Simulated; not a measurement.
**2 structures of CO: ranking of polymorphs by energy, by script**

Aim: a ranking of polymorphs by energy, for 2 structures of CO, run from a script.

Program: an electronic-structure code, driven from Python. Level of theory: DFT LDA, plane waves, PAW. These are calculated values, not measurements.

## 1. The structure

CO P2_12_12_1: It takes space group P2_12_12_1 (No. 19, orthorhombic). The conventional cell has a = 4.171 Å, b = 6.299 Å, c = 7.949 Å, α = 90.00°, β = 90.00°, γ = 90.00°. C (site symmetry 1) is surrounded by 1 O at 1.14 Å. O (site symmetry 1) has 1 C at 1.14 Å as nearest neighbours.

CO P2_13: Symmetry: P2_13, No. 198, cubic system. The conventional cell has a = 5.964 Å, b = 5.964 Å, c = 5.964 Å, α = 90.00°, β = 90.00°, γ = 90.00°. Around C (site symmetry 3) lie 1 O at 1.14 Å. O (site symmetry 3) is surrounded by 1 C at 1.14 Å.

The script holds or builds the structure itself.

## 2. Script

The input, co_polymorphs.py:

```python
"""Polymorphs of CO, at the given cells."""

from dataclasses import dataclass
import warnings

import dft as az
import numpy as np
import pandas as pd
import spglib


@dataclass(frozen=True)
class Settings:
    xc: str = "lda"
    tolerance: float = 1e-08
    cutoff_ev: int = 460
    k_spacing: float = 0.44
    smearing: str = "fixed"


cfg = Settings()

PHASES = {
    "P2_12_12_1": (
        [[4.171148, 0.0, 0.0], [0.0, 6.298829, 0.0], [0.0, 0.0, 7.948846]],
        [
            ("C", [0.547937, 0.496293, 0.602332]),
            ("C", [0.047937, 0.003707, 0.397668]),
            ("C", [0.452063, 0.996293, 0.897668]),
            ("C", [0.952063, 0.503707, 0.102332]),
            ("O", [0.93925, 0.96827, 0.526716]),
            ("O", [0.43925, 0.53173, 0.473284]),
            ("O", [0.06075, 0.46827, 0.973284]),
            ("O", [0.56075, 0.03173, 0.026716]),
        ],
    ),
    "P2_13": (
        [[5.963808, 0.0, 0.0], [0.0, 5.963808, 0.0], [0.0, 0.0, 5.963808]],
        [
            ("C", [0.959164, 0.959164, 0.959164]),
            ("C", [0.540836, 0.040836, 0.459164]),
            ("C", [0.459164, 0.540836, 0.040836]),
            ("C", [0.040836, 0.459164, 0.540836]),
            ("O", [0.069818, 0.069818, 0.069818]),
            ("O", [0.430182, 0.930182, 0.569818]),
            ("O", [0.569818, 0.430182, 0.930182]),
            ("O", [0.930182, 0.569818, 0.430182]),
        ],
    ),
}


def build(vectors, sites):
    crystal = az.Crystal(lattice=az.Lattice.of(vectors))
    for symbol, position in sites:
        crystal = crystal.atom(symbol, position)
    return crystal


def ground_state(name, crystal):
    calc = (
        crystal.calculation()
        .functional(cfg.xc)
        .scf(tolerance=cfg.tolerance)
        .basis(cfg.cutoff_ev)
        .kpoints(spacing=cfg.k_spacing)
        .occupations(cfg.smearing)
        .stress()
        .band_table()
    )
    return calc.run(threads=1)


def volume_per_atom(outcome):
    return abs(np.linalg.det(outcome.lattice.cell_ang)) / len(outcome.lattice.sites)


def pressure_gpa(outcome):
    return float(np.trace(outcome.report["stress_gpa"]) / 3)


def space_group(outcome):
    sites = outcome.report["lattice"]["sites"]
    kinds = sorted({site["symbol"] for site in sites})
    cell = (outcome.lattice.cell_ang, [site["position_frac"] for site in sites], [kinds.index(site["symbol"]) for site in sites])
    return spglib.get_spacegroup(cell, symprec=0.01)

warnings.simplefilter("ignore")

phases = {name: build(*cell) for name, cell in PHASES.items()}

done = {}
for name, crystal in phases.items():
    try:
        done[name] = ground_state(name, crystal)
    except az.NonConvergedError as error:
        print(name, "did not converge:", str(error)[:120])

energy = {name: o.report["free_energy_ev"] / len(o.lattice.sites) for name, o in done.items()}
lowest = min(energy.values())
rows = [(name, len(o.lattice.sites), 1000 * (energy[name] - lowest), volume_per_atom(o), pressure_gpa(o), space_group(o)) for name, o in done.items()]
rows.sort(key=lambda row: row[2])
print(pd.DataFrame(rows, columns=["phase", "atoms", "dE (meV/atom)", "V (A^3/atom)", "P (GPa)", "space group"]).round(4).to_string(index=False))
print("lowest in energy:", rows[0][0])
```

## 3. What the engine is handed

The package turns the script's settings into the engine's input (first run):

```yaml
crystal:
  lattice:
    - [4.171148, 0.0, 0.0]
    - [0.0, 6.298829, 0.0]
    - [0.0, 0.0, 7.948846]
  atoms:
    - { symbol: C, position: [0.547937, 0.496293, 0.602332] }
    - { symbol: C, position: [0.047937, 0.003707, 0.397668] }
    - { symbol: C, position: [0.452063, 0.996293, 0.897668] }
    - { symbol: C, position: [0.952063, 0.503707, 0.102332] }
    - { symbol: O, position: [0.93925, 0.96827, 0.526716] }
    - { symbol: O, position: [0.43925, 0.53173, 0.473284] }
    - { symbol: O, position: [0.06075, 0.46827, 0.973284] }
    - { symbol: O, position: [0.56075, 0.03173, 0.026716] }
basis:
  ecutwfc: 460.0
kpoints:
  mp_grid:
    kspacing: 0.44
hamiltonian:
  xc: lda
scf:
  convergence:
    dr2_threshold: 1.0e-08
  occupations:
    method: fixed
output:
  stress: true
  eigenvalues: true
```

## 4. Running it

Command:

```console
$ python co_polymorphs.py
```

Standard output:

```text
     phase  atoms  dE (meV/atom)  V (A^3/atom)  P (GPa)     space group
     P2_13      8         0.0000       26.5143  -2.7756     P2_13 (198)
P2_12_12_1      8         5.2597       26.1053  -2.7602 P2_12_12_1 (19)
lowest in energy: P2_13
```

It took 5.5 s on 1 thread of Intel Xeon Platinum 8488C (Sapphire Rapids), shared host; peak memory 0.48 GiB.

## 5. Inputs of later runs

The engine's inputs for the other runs:

Run 2, against run 1:

```diff
@@ -3,3 +3,3 @@
-    - [4.171148, 0.0, 0.0]
-    - [0.0, 6.298829, 0.0]
-    - [0.0, 0.0, 7.948846]
+    - [5.963808, 0.0, 0.0]
+    - [0.0, 5.963808, 0.0]
+    - [0.0, 0.0, 5.963808]
@@ -7,8 +7,8 @@
-    - { symbol: C, position: [0.547937, 0.496293, 0.602332] }
-    - { symbol: C, position: [0.047937, 0.003707, 0.397668] }
-    - { symbol: C, position: [0.452063, 0.996293, 0.897668] }
-    - { symbol: C, position: [0.952063, 0.503707, 0.102332] }
-    - { symbol: O, position: [0.93925, 0.96827, 0.526716] }
-    - { symbol: O, position: [0.43925, 0.53173, 0.473284] }
-    - { symbol: O, position: [0.06075, 0.46827, 0.973284] }
-    - { symbol: O, position: [0.56075, 0.03173, 0.026716] }
+    - { symbol: C, position: [0.959164, 0.959164, 0.959164] }
+    - { symbol: C, position: [0.540836, 0.040836, 0.459164] }
+    - { symbol: C, position: [0.459164, 0.540836, 0.040836] }
+    - { symbol: C, position: [0.040836, 0.459164, 0.540836] }
+    - { symbol: O, position: [0.069818, 0.069818, 0.069818] }
+    - { symbol: O, position: [0.430182, 0.930182, 0.569818] }
+    - { symbol: O, position: [0.569818, 0.430182, 0.930182] }
+    - { symbol: O, position: [0.930182, 0.569818, 0.430182] }
```

## 6. The engine's runs

From the records of these 2 runs:

```csv
run,space group,energy from run 2 (meV/atom),pressure (GPa),gap on the mesh (eV),SCF cycles,CPU time (s)
1,P2_12_12_1,5.26,-2.76,5.72,8,3.3
2,P2_13,0.00,-2.78,5.93,8,1.4
```

## 7. What came out

```
        quantity          value
   runs compared              2
          lowest  run 2 (P2_13)
next above it by   5.3 meV/atom
```

What this shows: By space group at the end of each run: P2_13 (+0 meV an atom, 26.5 Å³) and P2_12_12_1 (+5 meV an atom, 26.1 Å³). Reading the output:
- The program warned that this SCF threshold is loose for forces or stresses.
- The cells come from databases of deposited and of computed structures, and not all need be stable phases.
- The ranking holds among these structures alone, at zero temperature; the ground state may be another structure. Differences under about 10 meV an atom lie within the error of mesh and functional.
